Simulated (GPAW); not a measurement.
# ZrB (Fm-3m) in GPAW: a series of runs

Aim: see how the results for ZrB move with the level of theory and the settings. Levels: LDA, PBE. Tasks: single point.

All numbers are computed with GPAW 26.7.0; they aren't measurements. Logs are shortened: lines on timing, memory, paths and dates and some standing lists are left out, and cuts for length are marked. The log counts tension as positive stress, the text compression.

### 1 Starting point

The structure is cubic, space group Fm-3m (No. 225). The conventional cell has a = 4.650 Å, b = 4.650 Å, c = 4.650 Å, α = 90.00°, β = 90.00°, γ = 90.00°. Zr (site symmetry m-3m) has 6 B at 2.33 Å as nearest neighbours. Around B (site symmetry m-3m) lie 6 Zr at 2.33 Å.

### 2 Single point, LDA

The input, run.py:

```python
import spglib
from ase import Atoms
from ase.dft.bandgap import bandgap
from ase.io import read, write
from ase.units import GPa
from gpaw import GPAW, PW

atoms = read('ZrB.cif')
cell, positions, numbers = spglib.find_primitive(
    (atoms.cell[:], atoms.get_scaled_positions(), atoms.numbers), symprec=1e-4)
atoms = Atoms(numbers, cell=cell, scaled_positions=positions, pbc=True)

calc = GPAW(mode=PW(600),
            xc='LDA',
            kpts={'size': (8, 8, 8), 'gamma': True},
            occupations={'name': 'fermi-dirac', 'width': 0.05},
            nbands=17,
            maxiter=120,
            txt='gpaw.txt')
atoms.calc = calc
energy = atoms.get_potential_energy()
forces = atoms.get_forces()
stress = atoms.get_stress()
calc.write('gs.gpw')
write('result.traj', atoms)
print(f'Energy: {energy:.6f} eV')
print('Forces (eV/A):')
print(forces.round(4))
print('Stress (GPa):', (stress / GPa).round(3))
print('Fermi level:', round(calc.get_fermi_level(), 4), 'eV')
print(f'Gap: {bandgap(calc)[0]:.4f} eV, direct: {bandgap(calc, direct=True)[0]:.4f} eV')
```

The input, ZrB.cif:

```cif
data_ZrB
_cell_length_a 4.65000000
_cell_length_b 4.65000000
_cell_length_c 4.65000000
_cell_angle_alpha 90.00000000
_cell_angle_beta 90.00000000
_cell_angle_gamma 90.00000000
_space_group_name_H-M_alt 'Fm-3m'
_space_group_name_Hall '-F 4 2 3'
_space_group_IT_number 225
loop_
_space_group_symop_operation_xyz
'x,y,z'
'-x,-y,-z'
'-y,x,z'
'y,-x,-z'
'-x,-y,z'
'x,y,-z'
'y,-x,z'
'-y,x,-z'
'x,-y,-z'
'-x,y,z'
'-y,-x,-z'
'y,x,z'
'-x,y,-z'
'x,-y,z'
'y,x,-z'
'-y,-x,z'
'z,x,y'
'-z,-x,-y'
'z,-y,x'
'-z,y,-x'
'z,-x,-y'
'-z,x,y'
'z,y,-x'
'-z,-y,x'
'-z,x,-y'
'z,-x,y'
'-z,-y,-x'
'z,y,x'
'-z,-x,y'
'z,x,-y'
'-z,y,x'
'z,-y,-x'
'y,z,x'
'-y,-z,-x'
'x,z,-y'
'-x,-z,y'
'-y,z,-x'
'y,-z,x'
'-x,z,y'
'x,-z,-y'
'-y,-z,x'
'y,z,-x'
'-x,-z,-y'
'x,z,y'
'y,-z,-x'
'-y,z,x'
'x,-z,y'
'-x,z,-y'
'x,y+1/2,z+1/2'
'-x,-y+1/2,-z+1/2'
'-y,x+1/2,z+1/2'
'y,-x+1/2,-z+1/2'
[... 63 lines left out ...]
'-z+1/2,y,-x+1/2'
'z+1/2,-x,-y+1/2'
'-z+1/2,x,y+1/2'
'z+1/2,y,-x+1/2'
'-z+1/2,-y,x+1/2'
'-z+1/2,x,-y+1/2'
'z+1/2,-x,y+1/2'
'-z+1/2,-y,-x+1/2'
'z+1/2,y,x+1/2'
'-z+1/2,-x,y+1/2'
'z+1/2,x,-y+1/2'
'-z+1/2,y,x+1/2'
'z+1/2,-y,-x+1/2'
'y+1/2,z,x+1/2'
'-y+1/2,-z,-x+1/2'
'x+1/2,z,-y+1/2'
'-x+1/2,-z,y+1/2'
'-y+1/2,z,-x+1/2'
'y+1/2,-z,x+1/2'
'-x+1/2,z,y+1/2'
'x+1/2,-z,-y+1/2'
'-y+1/2,-z,x+1/2'
'y+1/2,z,-x+1/2'
'-x+1/2,-z,-y+1/2'
'x+1/2,z,y+1/2'
'y+1/2,-z,-x+1/2'
'-y+1/2,z,x+1/2'
'x+1/2,-z,y+1/2'
'-x+1/2,z,-y+1/2'
'x+1/2,y+1/2,z'
'-x+1/2,-y+1/2,-z'
'-y+1/2,x+1/2,z'
'y+1/2,-x+1/2,-z'
'-x+1/2,-y+1/2,z'
'x+1/2,y+1/2,-z'
'y+1/2,-x+1/2,z'
'-y+1/2,x+1/2,-z'
'x+1/2,-y+1/2,-z'
'-x+1/2,y+1/2,z'
'-y+1/2,-x+1/2,-z'
'y+1/2,x+1/2,z'
'-x+1/2,y+1/2,-z'
'x+1/2,-y+1/2,z'
'y+1/2,x+1/2,-z'
'-y+1/2,-x+1/2,z'
'z+1/2,x+1/2,y'
'-z+1/2,-x+1/2,-y'
'z+1/2,-y+1/2,x'
'-z+1/2,y+1/2,-x'
'z+1/2,-x+1/2,-y'
'-z+1/2,x+1/2,y'
'z+1/2,y+1/2,-x'
'-z+1/2,-y+1/2,x'
'-z+1/2,x+1/2,-y'
'z+1/2,-x+1/2,y'
'-z+1/2,-y+1/2,-x'
'z+1/2,y+1/2,x'
'-z+1/2,-x+1/2,y'
'z+1/2,x+1/2,-y'
'-z+1/2,y+1/2,x'
'z+1/2,-y+1/2,-x'
'y+1/2,z+1/2,x'
'-y+1/2,-z+1/2,-x'
'x+1/2,z+1/2,-y'
'-x+1/2,-z+1/2,y'
'-y+1/2,z+1/2,-x'
'y+1/2,-z+1/2,x'
'-x+1/2,z+1/2,y'
'x+1/2,-z+1/2,-y'
'-y+1/2,-z+1/2,x'
'y+1/2,z+1/2,-x'
'-x+1/2,-z+1/2,-y'
'x+1/2,z+1/2,y'
'y+1/2,-z+1/2,-x'
'-y+1/2,z+1/2,x'
'x+1/2,-z+1/2,y'
'-x+1/2,z+1/2,-y'
loop_
_atom_site_label
_atom_site_type_symbol
_atom_site_symmetry_multiplicity
_atom_site_Wyckoff_symbol
_atom_site_fract_x
_atom_site_fract_y
_atom_site_fract_z
_atom_site_occupancy
Zr1 Zr 4 a 0.0000000000 0.0000000000 0.0000000000 1
B1 B 4 b 0.5000000000 0.0000000000 0.0000000000 1
```

Potentials or basis: the program's PAW data sets (release 1.2.1) made for this functional, pw.

Launch:

```console
$ OMP_NUM_THREADS=1 python run.py
```

gpaw.txt:

```text
__  _  _
 | _ |_)|_||  |
 |__||  | ||/\| - 26.7.0

Input parameters:
  mode=PW(ecut=600.0),
  kpts=MonkhorstPack(size=(8, 8, 8), gamma=True),
  maxiter=120,
  nbands=17,
  occupations=Occupations(name='fermi-dirac', width=0.05),
  xc=XC(name='LDA')

Diagonalizing LCAO Hamiltonian
Converting LCAO to pw mode

               B

       Zr

Atoms  # Å, Bohr magnetons
|   | symbol |        x |        y |        z |    initial magnetic moments |
|---|--------|----------|----------|----------|-----------------------------|
| 0 |     Zr | 0.000000 | 0.000000 | 0.000000 | ( 0.0000,  0.0000,  0.0000) |
| 1 |      B | 2.325000 | 2.325000 | 2.325000 | ( 0.0000,  0.0000,  0.0000) |

Unit cell  # Å
| periodic |        x |        y |        z |  lengths |    angles |
|----------|----------|----------|----------|----------|-----------|
|      yes | 0.000000 | 2.325000 | 2.325000 | 3.288047 | 60.000000 |
|      yes | 2.325000 | 0.000000 | 2.325000 | 3.288047 | 60.000000 |
|      yes | 2.325000 | 2.325000 | 0.000000 | 3.288047 | 60.000000 |

Number of symmetries: 48
Symmetry operations  # r_c * U_cc + t_c -> r_c
|    | kind |            matrix            |
|----|------|------------------------------|
|  0 |  σ   |  1, 0, 0,  1, 0,-1,  1,-1, 0 |
|  1 |  C2  |  1, 0, 0,  1,-1, 0,  1, 0,-1 |
|  2 |  E   |  1, 0, 0,  0, 1, 0,  0, 0, 1 |
|  3 |  σ   |  1, 0, 0,  0, 0, 1,  0, 1, 0 |
|  4 |  C4  |  1, 0,-1,  1, 0, 0,  1,-1, 0 |
|  5 |  S6  |  1, 0,-1,  1,-1, 0,  1, 0, 0 |
|  6 |  σ   |  1, 0,-1,  0, 1,-1,  0, 0,-1 |
|  7 |  C3  |  1, 0,-1,  0, 0,-1,  0, 1,-1 |
|  8 |  S6  |  1,-1, 0,  1, 0, 0,  1, 0,-1 |
|  9 |  C4  |  1,-1, 0,  1, 0,-1,  1, 0, 0 |
| 10 |  C3  |  1,-1, 0,  0,-1, 1,  0,-1, 0 |
| 11 |  σ   |  1,-1, 0,  0,-1, 0,  0,-1, 1 |
| 12 |  σ   |  0, 1, 0,  1, 0, 0,  0, 0, 1 |
| 13 |  C4  |  0, 1, 0,  0, 1,-1, -1, 1, 0 |
| 14 |  C3  |  0, 1, 0,  0, 0, 1,  1, 0, 0 |
| 15 |  S6  |  0, 1, 0, -1, 1, 0,  0, 1,-1 |
| 16 |  C2  |  0, 1,-1,  1, 0,-1,  0, 0,-1 |
| 17 |  σ   |  0, 1,-1,  0, 1, 0, -1, 1, 0 |
| 18 |  S4  |  0, 1,-1,  0, 0,-1,  1, 0,-1 |
| 19 |  C4  |  0, 1,-1, -1, 1, 0,  0, 1, 0 |
| 20 |  C3  |  0, 0, 1,  1, 0, 0,  0, 1, 0 |
| 21 |  σ   |  0, 0, 1,  0, 1, 0,  1, 0, 0 |
| 22 |  S6  |  0, 0, 1,  0,-1, 1, -1, 0, 1 |
| 23 |  C4  |  0, 0, 1, -1, 0, 1,  0,-1, 1 |
| 24 |  S4  |  0, 0,-1,  1, 0,-1,  0, 1,-1 |
| 25 |  C3  |  0, 0,-1,  0, 1,-1,  1, 0,-1 |
| 26 |  C2  |  0, 0,-1,  0,-1, 0, -1, 0, 0 |
| 27 |  S6  |  0, 0,-1, -1, 0, 0,  0,-1, 0 |
| 28 |  S4  |  0,-1, 1,  1,-1, 0,  0,-1, 0 |
| 29 |  C4  |  0,-1, 1,  0, 0, 1, -1, 0, 1 |
| 30 |  C2  |  0,-1, 1,  0,-1, 0,  1,-1, 0 |
| 31 |  σ   |  0,-1, 1, -1, 0, 1,  0, 0, 1 |
| 32 |  C3  |  0,-1, 0,  1,-1, 0,  0,-1, 1 |
| 33 |  S6  |  0,-1, 0,  0, 0,-1, -1, 0, 0 |
| 34 |  S4  |  0,-1, 0,  0,-1, 1,  1,-1, 0 |
| 35 |  C2  |  0,-1, 0, -1, 0, 0,  0, 0,-1 |
| 36 |  C2  | -1, 1, 0,  0, 1, 0,  0, 1,-1 |
| 37 |  S6  | -1, 1, 0,  0, 1,-1,  0, 1, 0 |
| 38 |  S4  | -1, 1, 0, -1, 0, 1, -1, 0, 0 |
| 39 |  C3  | -1, 1, 0, -1, 0, 0, -1, 0, 1 |
| 40 |  S6  | -1, 0, 1,  0, 0, 1,  0,-1, 1 |
| 41 |  C2  | -1, 0, 1,  0,-1, 1,  0, 0, 1 |
| 42 |  C3  | -1, 0, 1, -1, 1, 0, -1, 0, 0 |
| 43 |  S4  | -1, 0, 1, -1, 0, 0, -1, 1, 0 |
| 44 |  C2  | -1, 0, 0,  0, 0,-1,  0,-1, 0 |
| 45 |  i   | -1, 0, 0,  0,-1, 0,  0, 0,-1 |
| 46 |  σ   | -1, 0, 0, -1, 1, 0, -1, 0, 1 |
| 47 |  C2  | -1, 0, 0, -1, 0, 1, -1, 1, 0 |

BZ-sampling:
  Number of BZ points: 512
  Number of IBZ points: 29

  Monkhorst-Pack size: [8, 8, 8]
  Monkhorst-Pack shift: [0.0625, 0.0625, 0.0625]

K-points  # in reciprocal-cell coordinates
|     |                                coordinates |     weight |
|-----|--------------------------------------------|------------|
|   0 | (  0.00000000,   0.00000000,   0.00000000) | 0.00195312 |
|   1 | (  0.12500000,   0.12500000,   0.00000000) | 0.01171875 |
|   2 | (  0.12500000,   0.12500000,   0.12500000) | 0.01562500 |
|   3 | (  0.25000000,   0.12500000,   0.12500000) | 0.02343750 |
|   4 | (  0.25000000,   0.25000000,   0.00000000) | 0.01171875 |
|   5 | (  0.25000000,   0.25000000,   0.12500000) | 0.04687500 |
|   6 | (  0.25000000,   0.25000000,   0.25000000) | 0.01562500 |
|   7 | (  0.37500000,   0.25000000,  -0.37500000) | 0.04687500 |
|   8 | (  0.37500000,   0.25000000,   0.12500000) | 0.04687500 |
|   9 | (  0.37500000,   0.25000000,   0.25000000) | 0.04687500 |
| ... |                                            |            |
|  28 | (  0.50000000,   0.50000000,   0.50000000) | 0.00781250 |

Plane wave coefficients: 869
Cutoff: 600.0 eV

Spin-components: 1 (collinear spins)
Bands:           17
Projectors:      11
Spin-degeneracy: 2
Datatype:        complex128

Parallelization:
  kpt:    1
  domain: 1
  band:   1

Density:
  Valence electrons: 15.0
  Components: 1
  Grid points: [20 20 20]
  Charge: 0.0  # |e|

Potential:
  Grid points: [20 20 20]

species:
  Zr:
    name:    Zirconium
    Z:       40.0
    valence: 12
    core:    28
    charge:  0.0  # [|e|]
    compensation charges:
      type: gauss
      rc: 0.40  # [Å]
      lmax: 2
    cutoffs:
      filter: 2.39  # [Å]
      core: 1.59  # [Å]
    projectors
    | kind |    occ | energy [eV] | rcut [Å] |
    |------|--------|-------------|----------|
    |   4s |  2.000 |     -54.491 |    1.323 |
    |   5s |  2.000 |      -4.587 |    1.323 |
    |   4p |  6.000 |     -32.510 |    1.334 |
    |   5p |  0.000 |      -1.548 |    1.334 |
    |   4d |  2.000 |      -3.736 |    1.244 |
    |    d |        |      23.475 |    1.244 |

    Using partial waves for Zr as LCAO basis

  B:
    name:    Boron
    Z:       5.0
    valence: 3
    core:    2
    charge:  0.0  # [|e|]
    compensation charges:
      type: gauss
      rc: 0.20  # [Å]
      lmax: 2
    cutoffs:
      filter: 1.14  # [Å]
      core: 1.42  # [Å]
    projectors
    | kind |    occ | energy [eV] | rcut [Å] |
    |------|--------|-------------|----------|
    |   2s |  2.000 |      -9.383 |    0.635 |
    |   2p |  1.000 |      -3.714 |    0.635 |
    |    s |        |      17.828 |    0.635 |
    |    p |        |      23.498 |    0.635 |
    |    d |        |       0.000 |    0.635 |

    Using partial waves for B as LCAO basis

Reference energy: -98449.176980  # eV

eigensolver:
  PPCG
  Converge bands: occupied
  niter=2

density mixing:
  MSR1-Mixer
  Pratt-step length: 0.05
  Maximum mixing coefficient: 0.75
  Old densities: 10
  SVD Regularization: 0.005
  Good broyden scale: 1.0
  Trust region scale: 1.0
  Backstep threshold: 4.0
  History deletion threshold: 6.0
  Fourier metric: weight=20.0, sigma=0.015

occupation numbers:
  Fermi-Dirac:
    width: 0.0500  # eV

poisson solver:
  ecut: 4800.0  # eV

xc functional:
  name: None

convergence criteria:
- Maximum [total energy] change in last 3 cyles: 0.0005 eV / valence electron
- Maximum integral of absolute [dens]ity change: 0.0001 electrons / valence electron
- Maximum integral of absolute [eigenst]ate change: 4e-08 eV^2 / valence electron
maximum number of iterations: 120

SCF iterations
|iter     | |      energy | eigst |  dens |
|---------|-|-------------|-------|-------|
|iter:   1| |  -17.102320 | +0.14 |       |
|iter:   2| |  -16.890318 | -1.80 | -0.98 |
|iter:   3| |  -16.229051 | -1.32 | -1.04 |
|iter:   4| |  -16.233239 | -3.47 | -1.85 |
|iter:   5| |  -16.235204c| -4.32 | -2.15 |
|iter:   6| |  -16.235204c| -6.41 | -3.61 |
|iter:   7| |  -16.235205c| -7.67c| -4.03c|

Converged in 7 steps
Energy contributions relative to reference atoms: (reference = -98449.176980)

Energy contributions:
  Kinetic:          25.951063
  Coulomb:         -22.909738
  Zero:              0.398548
  External:          0.000000
  Xc:              -19.669359
  Entropy:          -0.011437
  Spinorbit:         0.000000
  ----------------------------
  Free energy:     -16.240924
  Extrapolated:    -16.235205

dipole moment: (-16.951967, -16.951967, -16.951967)  # |e|*Ang

Fermi level: 9.853
Eigenvalues  # (at kpt = [0.000, 0.000, 0.000])
| band index |      eig [eV] | occ [0-2] |
|------------|---------------|-----------|
|          0 |       -36.815 |     2.000 |
|          1 |       -14.612 |     2.000 |
|          2 |       -14.612 |     2.000 |
|          3 |       -14.612 |     2.000 |
|          4 |         1.607 |     2.000 |
|          5 |        11.711 |     0.000 |
|          6 |        11.711 |     0.000 |
|          7 |        11.711 |     0.000 |
|          8 |        13.533 |     0.000 |
|          9 |        13.533 |     0.000 |
|         10 |        13.639 |     0.000 |
|         11 |        13.639 |     0.000 |
|         12 |        13.639 |     0.000 |
|        ... |               |           |
|         16 |        33.723 |     0.000 |

No gap
No difference between direct/indirect transitions

Forces  # eV/Ang
|        x |       y |        z |
|----------|---------|----------|
| -0.00000 | 0.00000 | -0.00000 |  # Zr   0
|  0.00000 | 0.00000 |  0.00000 |  # B    1

Stress tensor  # eV/Ang^3
|         x |         y |         z |
|-----------|-----------|-----------|
| -0.152495 |  0.000000 |  0.000000 |
|  0.000000 | -0.152495 | -0.000000 |
|  0.000000 | -0.000000 | -0.152495 |

# Writing to gs.gpw (mode='')
```

It took 7.8 s on 1 thread of Arm Neoverse V1, shared host; peak memory 0.14 GiB.

What came out:

```
Free energy            : -16.2409 eV
Pressure               : 24.4 GPa
Band gap on the k mesh : none (metal or under the smearing width)
```

Caveat: the cutoff is short for stress and forces, so pressures can be off by a GPa or more; so large a pressure means that the cell lies far from this level's equilibrium, or that cutoff or potentials fall short.

### 3 Single point, PBE

Edit run.py of step 2 so:

```diff
@@ -1,3 +1 @@
-import spglib
-from ase import Atoms
 from ase.dft.bandgap import bandgap
@@ -7,9 +5,6 @@
 
-atoms = read('ZrB.cif')
-cell, positions, numbers = spglib.find_primitive(
-    (atoms.cell[:], atoms.get_scaled_positions(), atoms.numbers), symprec=1e-4)
-atoms = Atoms(numbers, cell=cell, scaled_positions=positions, pbc=True)
+atoms = read('ZrB.xyz')
 
-calc = GPAW(mode=PW(600),
-            xc='LDA',
+calc = GPAW(mode=PW(550),
+            xc='PBE',
             kpts={'size': (8, 8, 8), 'gamma': True},
```

The input, ZrB.xyz:

```xyz
2
Lattice="0.0000000000 2.3250000000 2.3250000000 2.3250000000 0.0000000000 2.3250000000 2.3250000000 2.3250000000 0.0000000000" Properties=species:S:1:pos:R:3 pbc="T T T"
Zr     0.0000000000      0.0000000000      0.0000000000
B      2.3250000000      2.3250000000      2.3250000000
```

Potentials or basis: GPAW PAW data sets (gpaw-data 1.2.1), pw.

Launch:

```console
$ OMP_NUM_THREADS=1 python run.py
```

Run time: 9.4 s. Hardware: 1 thread of Arm Neoverse V1, shared host; peak memory 0.14 GiB.

These settings aren't checked as converged: the numbers below hold their error.

Results:

```yaml
Free_energy: -14.4902 eV
Pressure: 34.2 GPa
Band_gap_on_the_k_mesh: none (metal or under the smearing width)
```

Caveat: the cutoff is short for stress and forces, so pressures can be off by a GPa or more; the pressure on the cell as given is tens of GPa.
